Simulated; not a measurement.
**C2N3: a relaxation**

Aim: relax the cell and atoms of C2N3.

Method: DFT PBE, scalar-relativistic, plane waves, PAW.

**1. The structure to begin with**

It takes space group Cmc2_1 (No. 36, orthorhombic). Conventional cell: a = 7.585 Å, b = 4.449 Å, c = 3.999 Å, α = 90.00°, β = 90.00°, γ = 90.00°. C (site symmetry 1) has 4 N at 1.45 to 1.48 Å as nearest neighbours. N (site symmetry 1) has 3 C at 1.45 to 1.48 Å as nearest neighbours. Around N (site symmetry m) lie 2 C at 1.45 Å.

Coordinates:

```
CELL_PARAMETERS angstrom
3.79241 -2.22460 0.00000
3.79241 2.22460 0.00000
0.00000 0.00000 3.99897
ATOMIC_POSITIONS crystal
C 0.33038 0.00671 0.49798
C 0.99329 0.66962 0.49798
C 0.66962 0.99329 0.99798
C 0.00671 0.33038 0.99798
N 0.33074 0.05627 0.13731
N 0.94373 0.66926 0.13731
N 0.66926 0.94373 0.63731
N 0.05627 0.33074 0.63731
N 0.71006 0.28994 0.09143
N 0.28994 0.71006 0.59143
```

The structure comes from the Materials Project (structure only).

**2. Quick check of gap, pressure and forces**

Contents of input.yaml:

```yaml
crystal:
  lattice:
    - [3.792406, -2.2246, 0.0]
    - [3.792406, 2.2246, 0.0]
    - [0.0, 0.0, 3.998972]
  atoms:
    - { symbol: C, position: [0.330382, 0.006708, 0.49798] }
    - { symbol: C, position: [0.993292, 0.669618, 0.49798] }
    - { symbol: C, position: [0.669618, 0.993292, 0.99798] }
    - { symbol: C, position: [0.006708, 0.330382, 0.99798] }
    - { symbol: "N", position: [0.330743, 0.056273, 0.137305] }
    - { symbol: "N", position: [0.943727, 0.669257, 0.137305] }
    - { symbol: "N", position: [0.669257, 0.943727, 0.637305] }
    - { symbol: "N", position: [0.056273, 0.330743, 0.637305] }
    - { symbol: "N", position: [0.710058, 0.289942, 0.09143], spin: 1.0 }
    - { symbol: "N", position: [0.289942, 0.710058, 0.59143], spin: 1.0 }
basis:
  ecutwfc: 420
kpoints:
  mp_grid: { grid: [6, 6, 4] }
hamiltonian:
  xc: pbe
scf:
  occupations: { method: gaussian, width: 0.1 }
  lower_state_search: "off"
output:
  forces: true
  stress: true
  eigenvalues: true
  populations: true
magnetization:
  spin_polarized: true
```

On the command line:

```bash
dft run input.yaml --threads 4 --pin off --max-ram 9216MiB --backend cpu --events-out ev --progress --plain --runs-dir out
```

What it wrote, cut to the lines that bear on the results:

```text
Warning: RAYON_NUM_THREADS=4 ignored (pool sized by the plan → 4); use --threads N
[...]
Pseudopotentials: kind: paw
Pseudopotential: C, paw, valence charge 4, recommended cutoff 420 eV (normal), C.paw
Pseudopotential: N, paw, valence charge 5, recommended cutoff 420 eV (normal), N.paw
Functional definition: PBE
[...]
Crystal: 10 atoms, lattice volume = 67.475 Å³
Basis set: ecut = 420 eV, 1323 PW (Γ), exchange–correlation on 60×60×54 points (8 copies of the dense FFT grid, shifted against one another)
Bands: 34, of which v1, the nominal top of the filled ones, is band 23 counted from 1 (22 counted from 0)
Symmetry: 4 space group operations
Space group: Cmc21 (ITA 36), of the structure as read, at distance tolerance 4.1e-5 Å
Magnetic group: BNS 36.172 (UNI 270), of the structure as read, at distance tolerance 4.1e-5 Å
k-points: 39 of 144 (time reversal used)
[...]
Starting moments: Σ|m| = 2 μB on 2 of 10 sites
[...]
SCF iter   1: F=—  HF=-3302.372706 eV  |F-HF|=—  |Δ(HF+E_count)|=         —  Δρ=8.05e-2 (↑8.05e-2 ↓7.67e-2)  dr2=9.83e0  dr2_m=3.37e-1  M=1.878 μB ∫|m|=1.933 μB  β_m=0.30  ethr=3.10e-3  ⟨swp⟩=6.1  Hψ=11502  notcnv=0
[...]
spin=Collinear: Kerker preconditioning applied to the charge; magnetization (m = ρ↑ − ρ↓) channel mixes plain (no charge-response kernel on spin).
[...]
SCF converged after 14 iterations
Magnetization: 1.9517 μB (23.9758 up, 22.0242 down)
Absolute magnetization: 2.0192 μB (∫|ρ↑−ρ↓|, with the PAW one-centre terms)
Spin contamination: 0.0088 ħ² per cell (⟨S²⟩ above its minimum at these occupations)
[...]
Free energy (F): -3299.777317 eV
[...]
E sigma→0 (E₀):  -3299.775152 eV
Entropy (-TS):   -0.004330 eV (-0.433 meV/atom)
Fermi energy:    9.710897 eV
[...]
--- Forces (eV/Å), atoms counted from 1 ---
  atom   1  C     -0.02994900     0.04664013     0.00862033
  atom   2  C      0.02994900     0.04664013     0.00862033
  atom   3  C      0.02994900    -0.04664013     0.00862033
  atom   4  C     -0.02994900    -0.04664013     0.00862033
  atom   5  N      0.04508024     0.02765602     0.02025557
  atom   6  N     -0.04508024     0.02765602     0.02025557
  atom   7  N     -0.04508024    -0.02765602     0.02025557
  atom   8  N      0.04508024    -0.02765602     0.02025557
[...]
--- Stress (GPa, compression-positive) ---
       -0.703146       0.000000       0.000000
        0.000000      -0.460596       0.000000
        0.000000       0.000000      -0.487314
  P = ⅓ Tr σ = -0.5504 GPa (-5.504 kbar)
--- Band table (eV; the first three rows and the last of 78) ---
[...]
--- Löwdin populations: 10 sites ---
  site symbol       q [e]    m [muB]
     0      C      3.6147    -0.0235
     1      C      3.6147    -0.0235
     2      C      3.6147    -0.0235
     3      C      3.6147    -0.0235
     4      N      5.1753     0.1279
     5      N      5.1753     0.1279
     6      N      5.1753     0.1279
     7      N      5.1753     0.1279
     8      N      5.2200     0.7630
     9      N      5.2200     0.7630
  spilling = 0.008696 (of n_electrons = 46.000000)
```

It took 8.5 s on 4 threads of Arm Neoverse V1, shared host; peak memory 0.42 GiB.

Site by site:

```
atom  moment in the atom's sphere (μB)  Löwdin electrons
  C1                              0.00              3.61
  C2                              0.00              3.61
  C3                              0.00              3.61
  C4                              0.00              3.61
  N5                              0.08              5.18
  N6                              0.08              5.18
  N7                              0.08              5.18
  N8                              0.08              5.18
  N9                              0.42              5.22
 N10                              0.42              5.22
```

The Löwdin counts miss 0.40 of the 46 electrons, which the atomic orbitals do not span, so they are no charges.

From the probe: pressure -0.6 GPa, largest force 0.16 eV/Å, gap on this mesh none (metal). The gap decides the next run's mesh: 10×10×10 points.

**3. The relaxation**

Changes to input.yaml since step 2:

```diff
@@ -14,4 +14,4 @@
     - { symbol: "N", position: [0.056273, 0.330743, 0.637305] }
-    - { symbol: "N", position: [0.710058, 0.289942, 0.09143], spin: 1.0 }
-    - { symbol: "N", position: [0.289942, 0.710058, 0.59143], spin: 1.0 }
+    - { symbol: "N", position: [0.710058, 0.289942, 0.09143], spin: 0.46 }
+    - { symbol: "N", position: [0.289942, 0.710058, 0.59143], spin: 0.46 }
 basis:
@@ -19,3 +19,3 @@
 kpoints:
-  mp_grid: { grid: [6, 6, 4] }
+  mp_grid: { grid: [10, 10, 10] }
 hamiltonian:
@@ -24,3 +24,2 @@
   occupations: { method: gaussian, width: 0.1 }
-  lower_state_search: "off"
 output:
@@ -32 +31,6 @@
   spin_polarized: true
+relax:
+  adjacent_minimum: "off"
+  f_tol: 0.005
+  max_steps: 80
+  cell: { stress_tol: 0.05 }
```

On the command line:

```bash
dft run input.yaml --threads 4 --pin off --max-ram 9216MiB --backend cpu --events-out ev --progress --plain --runs-dir out
```

What it wrote:

```text
Warning: RAYON_NUM_THREADS=4 ignored (pool sized by the plan → 4); use --threads N
Engine: dft, aarch64-unknown-linux-gnu
[... 4 set-up lines as earlier in the session ...]
  parameter kappa = 0.804
  parameter beta = 0.06672455060314922
  exchange = pbe_x(kappa = kappa, mu = beta*pi^2/3)
  correlation = pbe_c(beta = beta)
Crystal: 10 atoms, lattice volume = 67.475 Å³
Basis set: ecut = 420 eV, 1323 PW (Γ), exchange–correlation on 60×60×54 points (8 copies of the dense FFT grid, shifted against one another)
Bands: 34, of which v1, the nominal top of the filled ones, is band 23 counted from 1 (22 counted from 0)
[... 2 set-up lines as earlier in the session ...]
Magnetic group: BNS 36.172 (UNI 270), of the structure as read, at distance tolerance 4.1e-5 Å
k-points: 186 of 1000 (time reversal used)
Non-local potential: C, projectors of the file, l = 0: 2, l = 1: 2, l = 2: 1
Non-local potential: N, projectors of the file, l = 0: 2, l = 1: 2, l = 2: 1
PAW form: soft (Blöchl's): semilocal exchange-correlation on the pseudo side does not see the compensation charge
PAW one-centre angular grid: C, 110 points (default); XC on 64 Gauss nodes
PAW one-centre angular grid: N, 110 points (default); XC on 64 Gauss nodes
Initial density: superposition of atomic densities (chi_scale 0.1, normalization cell)
Starting moments: Σ|m| = 0.92 μB on 2 of 10 sites
Initial wavefunctions: pseudopotential atomic-orbital guess
Functional: x = pbe(κ = 0.804, μ = 0.2195149727645171), c = pbe(β = 0.06672455060314922)
SCF iter   1: F=—  HF=-3302.409863 eV  |F-HF|=—  |Δ(HF+E_count)|=         —  Δρ=7.87e-2 (↑7.87e-2 ↓7.21e-2)  dr2=9.68e0  dr2_m=1.39e-1  M=1.163 μB ∫|m|=1.181 μB  β_m=1.00  ethr=3.10e-3  ⟨swp⟩=6.2  Hψ=54718  notcnv=0  defer=6
preconditioner: auto → Kerker (q_TF=auto, 2.560 Å⁻¹)  [metal: Δε(μ)=0.006 eV  Ē_g=17.397 eV  σ=0.100 eV  W_gap=0.04  n_scr=20 (ndim 8)  ℏωp=30.7 eV  f_vac=0.000  D(μ)=5.05/eV (n_scr^D=70)]
spin=Collinear: Kerker preconditioning applied to the charge; magnetization (m = ρ↑ − ρ↓) channel mixes plain (no charge-response kernel on spin).
SCF iter   2: F=—  HF=-3300.718765 eV  |F-HF|=—  |Δ(HF+E_count)|=    1.69e0  Δρ=5.43e-2 (↑5.43e-2 ↓4.64e-2)  dr2=4.00e0  dr2_m=9.17e-2  M=1.595 μB ∫|m|=1.613 μB  β_m=1.00  ethr=3.10e-3  ⟨swp⟩=2.7  Hψ=25803  notcnv=0  defer=1195
SCF iter   3: F=—  HF=-3299.772104 eV  |F-HF|=—  |Δ(HF+E_count)|=   9.47e-1  Δρ=1.97e-2 (↑1.94e-2 ↓1.97e-2)  dr2=5.45e-1  dr2_m=1.68e-2  M=1.786 μB ∫|m|=1.815 μB  β_m=1.00  ethr=3.10e-3  ⟨swp⟩=2.1  Hψ=22974  notcnv=0  defer=1195
SCF iter   4: F=—  HF=-3299.714590 eV  |F-HF|=—  |Δ(HF+E_count)|=   5.75e-2  Δρ=5.67e-3 (↑4.84e-3 ↓5.67e-3)  dr2=3.27e-2  dr2_m=4.94e-3  M=1.883 μB ∫|m|=1.924 μB  β_m=1.00  ethr=1.18e-3  ⟨swp⟩=3.0  Hψ=23770  notcnv=0  defer=1478
SCF iter   5: F=—  HF=-3299.739542 eV  |F-HF|=—  |Δ(HF+E_count)|=   2.50e-2  Δρ=3.98e-3 (↑3.50e-3 ↓3.98e-3)  dr2=1.37e-2  dr2_m=1.09e-3  M=1.925 μB ∫|m|=1.974 μB  β_m=1.00  ethr=7.11e-5  ⟨swp⟩=2.0  Hψ=19627  notcnv=0  defer=1478
SCF iter   6: F=—  HF=-3299.764530 eV  |F-HF|=—  |Δ(HF+E_count)|=   2.50e-2  Δρ=1.25e-3 (↑1.25e-3 ↓1.06e-3)  dr2=2.15e-3  dr2_m=1.84e-4  M=1.940 μB ∫|m|=1.996 μB  β_m=0.30  ethr=2.98e-5  ⟨swp⟩=2.3  Hψ=19265  notcnv=0  defer=1478
Mixer restart at iter 6: flushing history
spin-set hold released at iteration 6 (site moments contracting): the magnetisation degrees of freedom join the quasi-Newton model from the next iteration; the mixer history was flushed
SCF iter   7: F=—  HF=-3299.771710 eV  |F-HF|=—  |Δ(HF+E_count)|=   7.18e-3  Δρ=9.36e-4 (↑9.36e-4 ↓7.80e-4)  dr2=8.39e-4  dr2_m=1.99e-4  M=1.946 μB ∫|m|=2.004 μB  β_m=0.65  ethr=4.68e-6  ⟨swp⟩=1.9  Hψ=14390  notcnv=0  defer=1478
SCF iter   8: F=—  HF=-3299.779701 eV  |F-HF|=—  |Δ(HF+E_count)|=   7.99e-3  Δρ=4.15e-4 (↑4.15e-4 ↓4.11e-4)  dr2=1.41e-4  dr2_m=6.96e-5  M=1.961 μB ∫|m|=2.024 μB  β_m=0.74  ethr=1.82e-6  ⟨swp⟩=2.0  Hψ=19655  notcnv=0  defer=1478
SCF iter   9: F=—  HF=-3299.779843 eV  |F-HF|=—  |Δ(HF+E_count)|=   1.42e-4  Δρ=2.18e-4 (↑1.40e-4 ↓2.18e-4)  dr2=4.18e-5  dr2_m=1.28e-5  M=1.965 μB ∫|m|=2.030 μB  β_m=0.87  ethr=3.07e-7  ⟨swp⟩=2.0  Hψ=18333  notcnv=0  defer=1478
SCF iter  10: F=—  HF=-3299.779867 eV  |F-HF|=—  |Δ(HF+E_count)|=   2.48e-5  Δρ=2.36e-5 (↑2.31e-5 ↓2.36e-5)  dr2=1.48e-6  dr2_m=6.35e-8  M=1.966 μB ∫|m|=2.033 μB  β_m=0.93  ethr=9.08e-8  ⟨swp⟩=2.0  Hψ=19562  notcnv=0  defer=1478
SCF iter  11: F=—  HF=-3299.779868 eV  |F-HF|=—  |Δ(HF+E_count)|=   4.81e-7  Δρ=1.13e-5 (↑6.17e-6 ↓1.13e-5)  dr2=1.97e-7  dr2_m=1.97e-8  M=1.966 μB ∫|m|=2.033 μB  β_m=0.97  ethr=3.22e-9  ⟨swp⟩=2.5  Hψ=19758  notcnv=0  defer=1478
iter 12 did not close the SCF: its close was put off until two iterations running show no level that it waits for move by more than its bar (scf_convergence_deferred on its scf_iter line)
SCF iter  12: F=-3299.779868 eV  HF=-3299.779868 eV  |F-HF|=1.63e-8  |Δ(HF+E_count)|=   3.87e-8  Δρ=5.04e-6 (↑5.04e-6 ↓3.37e-6)  dr2=4.00e-8  dr2_m=2.60e-9  M=1.966 μB ∫|m|=2.033 μB  β_m=0.94  ethr=2.17e-10  ⟨swp⟩=12.7  Hψ=60533  notcnv=0
iter 13 did not close the SCF: its close was put off until two iterations running show no level that it waits for move by more than its bar (scf_convergence_deferred on its scf_iter line)
SCF iter  13: F=-3299.779868 eV  HF=-3299.779868 eV  |F-HF|=8.57e-10  |Δ(HF+E_count)|=   2.56e-9  Δρ=9.59e-7 (↑9.48e-7 ↓9.59e-7)  dr2=3.54e-9  dr2_m=7.60e-11  M=1.966 μB ∫|m|=2.033 μB  β_m=0.97  ethr=8.70e-11  ⟨swp⟩=1.7  Hψ=35312  notcnv=0
SCF iter  14: F=-3299.779868 eV  HF=-3299.779868 eV  |F-HF|=6.96e-11  |Δ(HF+E_count)|=  2.27e-10  Δρ=3.28e-7 (↑2.48e-7 ↓3.28e-7)  dr2=1.69e-10  dr2_m=1.84e-11  M=1.966 μB ∫|m|=2.033 μB  ethr=7.69e-12  ⟨swp⟩=1.1  Hψ=33244  notcnv=0
SCF 1 converged in 14 iterations: F = -3299.779868 eV  dr2 = 1.69e-10
relax step   1: F+E_penalty+E_count = -3299.77986786 eV  Δ(F+E_penalty+E_count) = +0.000e0 eV  max|allowed force component| = 1.563e-1 eV/Å  Δτ_max = 0.0000 Å  P = -0.616 GPa  Ω = 67.475 Å³  (14 SCF iters, dr2 threshold 1.00e-7 eV, accepted)
[... from here on, the SCF cycles and remarks between the steps are left out ...]
relax step   2: F+E_penalty+E_count = -3299.78233844 eV  Δ(F+E_penalty+E_count) = -2.471e-3 eV  max|allowed force component| = 8.472e-2 eV/Å  Δτ_max = 0.0113 Å  P = -0.568 GPa  Ω = 67.639 Å³  energy of the carried Pulay correction = -1.076e-3 eV  (6 SCF iters, dr2 threshold 1.00e-6 eV, accepted)
relax step   3: F+E_penalty+E_count = -3299.78413430 eV  Δ(F+E_penalty+E_count) = -1.796e-3 eV  max|allowed force component| = 1.265e-2 eV/Å  Δτ_max = 0.0116 Å  P = +0.564 GPa  Ω = 67.605 Å³  energy of the carried Pulay correction = -8.500e-4 eV  (6 SCF iters, dr2 threshold 1.00e-6 eV, accepted)
relax step   4: F+E_penalty+E_count = -3299.78297726 eV  Δ(F+E_penalty+E_count) = +1.157e-3 eV  max|allowed force component| = 4.337e-3 eV/Å  Δτ_max = 0.0022 Å  P = -0.258 GPa  Ω = 67.807 Å³  energy of the carried Pulay correction = -2.176e-3 eV  (5 SCF iters, dr2 threshold 1.00e-6 eV, accepted)
relax step   5: F+E_penalty+E_count = -3299.78354787 eV  Δ(F+E_penalty+E_count) = -5.706e-4 eV  max|allowed force component| = 2.322e-3 eV/Å  Δτ_max = 0.0016 Å  P = +0.002 GPa  Ω = 67.730 Å³  energy of the carried Pulay correction = -1.676e-3 eV  (5 SCF iters, dr2 threshold 2.77e-7 eV, accepted)
relax step   6: F+E_penalty+E_count = -3299.78527992 eV  Δ(F+E_penalty+E_count) = -1.732e-3 eV  max|allowed force component| = 2.493e-3 eV/Å  Δτ_max = 0.0000 Å  P = +0.038 GPa  Ω = 67.730 Å³  stress off target by 6.51e-2 GPa  SCF on the basis re-selected at this cell (its energy is not comparable with the rows above)  (5 SCF iters)
relax step   7: F+E_penalty+E_count = -3299.78521898 eV  Δ(F+E_penalty+E_count) = +6.095e-5 eV  max|allowed force component| = 1.790e-4 eV/Å  Δτ_max = 0.0001 Å  P = +0.004 GPa  Ω = 67.740 Å³  energy of the carried Pulay correction = -6.352e-5 eV  (4 SCF iters, dr2 threshold 1.06e-8 eV, accepted)
relax step   8: F+E_penalty+E_count = -3299.78526749 eV  Δ(F+E_penalty+E_count) = -4.852e-5 eV  max|allowed force component| = 2.001e-4 eV/Å  Δτ_max = 0.0000 Å  P = +0.005 GPa  Ω = 67.740 Å³  stress off target by 1.52e-2 GPa  SCF on the basis re-selected at this cell (its energy is not comparable with the rows above)  (5 SCF iters)
basis re-selected at this cell: Δ(F+E_penalty+E_count) = -4.852e-5 eV, ΔP = +0.001 GPa vs the last step (what re-selecting the basis moved, of the pressure what is left beyond the Pulay correction that the steps carried, after the strain that the cell walked since its last selection, with what the two solves' SCF thresholds leave and, on support functions, any second-order correction that the steps lacked; it is no measure of the basis error at this ecutwfc). This SCF's stress stands 1.52e-2 GPa from its target on what of the cell is left free (relax.cell.stress_tol is 5.00e-2 GPa) and its largest allowed force component is 2.00e-4 eV/Å (relax.f_tol is 5.00e-3 eV/Å): within both
SCF converged after 5 iterations
Magnetization: 1.9587 μB (23.9793 up, 22.0207 down)
Absolute magnetization: 2.0247 μB (∫|ρ↑−ρ↓|, with the PAW one-centre terms)
Spin contamination: 0.0085 ħ² per cell (⟨S²⟩ above its minimum at these occupations)
Per-site moments (μB) at R_I (Å): [(-0.003496302220692998, 0.5953139760790304), (-0.0034963022206928865, 0.5953139760790306), (-0.0034963022206930816, 0.5953139760790305), (-0.0034963022206929676, 0.5953139760790304), (0.08299104729007095, 0.5993707900927961), (0.082991047290071, 0.5993707900927958), (0.0829910472900709, 0.5993707900927958), (0.08299104729007098, 0.599370790092796), (0.41520669382006264, 0.5953139760790304), (0.4152066938200627, 0.5953139760790304)]
Free energy (F): -3299.785267 eV
Harris-Foulkes:  -3299.785267 eV  (|F-HF|=2.09e-11)
Internal energy: -3299.779851 eV  (E = F + TS)
E sigma→0 (E₀):  -3299.782559 eV
Entropy (-TS):   -0.005416 eV (-0.542 meV/atom)
Fermi energy:    9.629634 eV
--- Per-component energies (eV) ---
  E_band       = 7.483193
  E_kinetic    = 1153.946656
  E_local      = -1590.246094  (includes V_loc(G=0)·N_el)
  E_nonlocal   = 379.962077
  E_hartree    = 448.845333
  E_xc         = -548.969319
  E_vxc        = -691.941977  (∫ρ·V_xc dr)
  E_paw        = -1161.099339  (= ΣΔE_a)
  E_vpaw       = -141.928836  (= ΣTr[D̂ρ^β])
  E_aug_tail   = 0.000676  (compensation charges beyond the density's cutoff)
  E_ewald      = -1982.219841
  E_smearing   = -0.005416  (= −TS)
  E_closure    = 0.000000  (closes the sum)
  Σ components = -3299.785267   (vs F -3299.785267, Δ=0.00e0)
--- Forces (eV/Å), atoms counted from 1 ---
  atom   1  C      0.00002358     0.00005245    -0.00004543
  atom   2  C     -0.00002358     0.00005245    -0.00004543
  atom   3  C     -0.00002358    -0.00005245    -0.00004543
  atom   4  C      0.00002358    -0.00005245    -0.00004543
  atom   5  N      0.00010455    -0.00020009     0.00006235
  atom   6  N     -0.00010455    -0.00020009     0.00006235
  atom   7  N     -0.00010455     0.00020009     0.00006235
  atom   8  N      0.00010455     0.00020009     0.00006235
  atom   9  N      0.00000000     0.00008866    -0.00003226
  atom  10  N      0.00000000    -0.00008866    -0.00003226
  max |Σ_I F_I| component: 3.16e-6 eV/Å
--- Stress (GPa, compression-positive) ---
       -0.001176       0.000000       0.000000
        0.000000       0.000057       0.000000
        0.000000       0.000000       0.015237
  P = ⅓ Tr σ = 0.0047 GPa (0.047 kbar)
--- Band table (eV; the first three rows and the last of 372) ---
  k-point 0 ↑: bands = ["-13.8082", "-8.9795", "-8.7934", "-8.2985", "-6.9634", "-6.4240", "-3.7003", "-3.4312", "-3.2657", "-0.7599", "-0.5025", "-0.0157", "1.5685", "2.1947", "2.9829", "3.3893", "6.7756", "7.0958", "7.1210", "8.1344", "8.1354", "9.0143", "9.2218", "9.2748", "14.5381", "16.1082", "16.7347", "16.8048", "17.1071", "18.6671", "19.0174", "19.1258", "20.0548", "20.3675"]
[... 3 lines left out ...]
--- Relaxed structure (6 steps of the walk, 6 accepted, 2 SCFs on fresh bases) ---
  F+E_penalty+E_count = -3299.78526749 eV   max|allowed force component| = 2.001e-4 eV/Å   (the final SCF, on the basis selected at the relaxed cell)
  cell:  # Å, volume = 67.7399 Å³
    - [3.792486049546595, -2.232439975503553, 0.0]
    - [3.792486049546595, 2.232439975503553, 0.0]
    - [0.0, 0.0, 4.000469983980775]
  atoms:
    - { symbol: C, position: [0.32884349827906767, 0.008652461780495696, 0.4980370732951903] }
    - { symbol: C, position: [0.9913475382195042, 0.6711565017209323, 0.4980370732951903] }
    - { symbol: C, position: [0.6711565017209323, 0.9913475382195042, 0.9980370732951904] }
    - { symbol: C, position: [0.008652461780495696, 0.32884349827906767, 0.9980370732951904] }
    - { symbol: N, position: [0.3316615689580581, 0.058051269326367116, 0.13828083273196293] }
    - { symbol: N, position: [0.9419487306736329, 0.668338431041942, 0.13828083273196293] }
    - { symbol: N, position: [0.668338431041942, 0.9419487306736329, 0.6382808327319628] }
    - { symbol: N, position: [0.058051269326367116, 0.3316615689580581, 0.6382808327319628] }
    - { symbol: N, position: [0.7149954164733389, 0.285004583526661, 0.08936418794569322] }
    - { symbol: N, position: [0.285004583526661, 0.7149954164733389, 0.5893641879456932] }
--- Löwdin populations: 10 sites ---
  site symbol       q [e]    m [muB]
     0      C      3.6131    -0.0236
     1      C      3.6131    -0.0236
     2      C      3.6131    -0.0236
     3      C      3.6131    -0.0236
     4      N      5.1741     0.1332
     5      N      5.1741     0.1332
     6      N      5.1741     0.1332
     7      N      5.1741     0.1332
     8      N      5.2239     0.7565
     9      N      5.2239     0.7565
  spilling = 0.008775 (of n_electrons = 46.000000)
```

It took 3.6 min on 4 threads of Arm Neoverse V1, shared host; peak memory 0.88 GiB.

The steps of the relaxation:

| step | energy from step 1 (eV/cell) | largest force component (eV/Å) | pressure (GPa) | volume (Å³) |
| --- | --- | --- | --- | --- |
| 1 | 0.0000 | 0.1563 | -0.62 | 67.48 |
| 2 | -0.0025 | 0.0847 | -0.57 | 67.64 |
| 3 | -0.0043 | 0.0127 | 0.56 | 67.60 |
| 4 | -0.0031 | 0.0043 | -0.26 | 67.81 |
| 5 | -0.0037 | 0.0023 | 0.00 | 67.73 |
| 6 | -0.0054 | 0.0025 | 0.04 | 67.73 |
| 7 | -0.0054 | 0.0002 | 0.00 | 67.74 |
| 8 | -0.0054 | 0.0002 | 0.00 | 67.74 |

Step 1 is the start. Steps 6, 8 each repeat the geometry before them on a plane-wave basis chosen anew, so the energy can jump there without any move.

Lengths and angles in the start's conventional setting:

|  | before | after | change |
| --- | --- | --- | --- |
| a (Å) | 7.585 | 7.585 | 0.0 % |
| b (Å) | 4.449 | 4.465 | +0.4 % |
| c (Å) | 3.999 | 4.000 | 0.0 % |
| volume (Å³/atom) | 6.75 | 6.77 | +0.4 % |
| shortest distance (Å) | 1.449 | 1.443 | -0.4 % |
| space group (0.01 Å) | Cmc2_1 | Cmc2_1 | same |

The run keeps the 4 symmetry operations of the start, so it could not have lowered the symmetry.

By site:

```
atom  moment in the atom's sphere (μB)  Löwdin electrons
  C1                              0.00              3.61
  C2                              0.00              3.61
  C3                              0.00              3.61
  C4                              0.00              3.61
  N5                              0.08              5.17
  N6                              0.08              5.17
  N7                              0.08              5.17
  N8                              0.08              5.17
  N9                              0.42              5.22
 N10                              0.42              5.22
```

The Löwdin counts miss 0.40 of the 46 electrons, which the atomic orbitals do not span, so they are no charges.

[end of part 1 of 2]
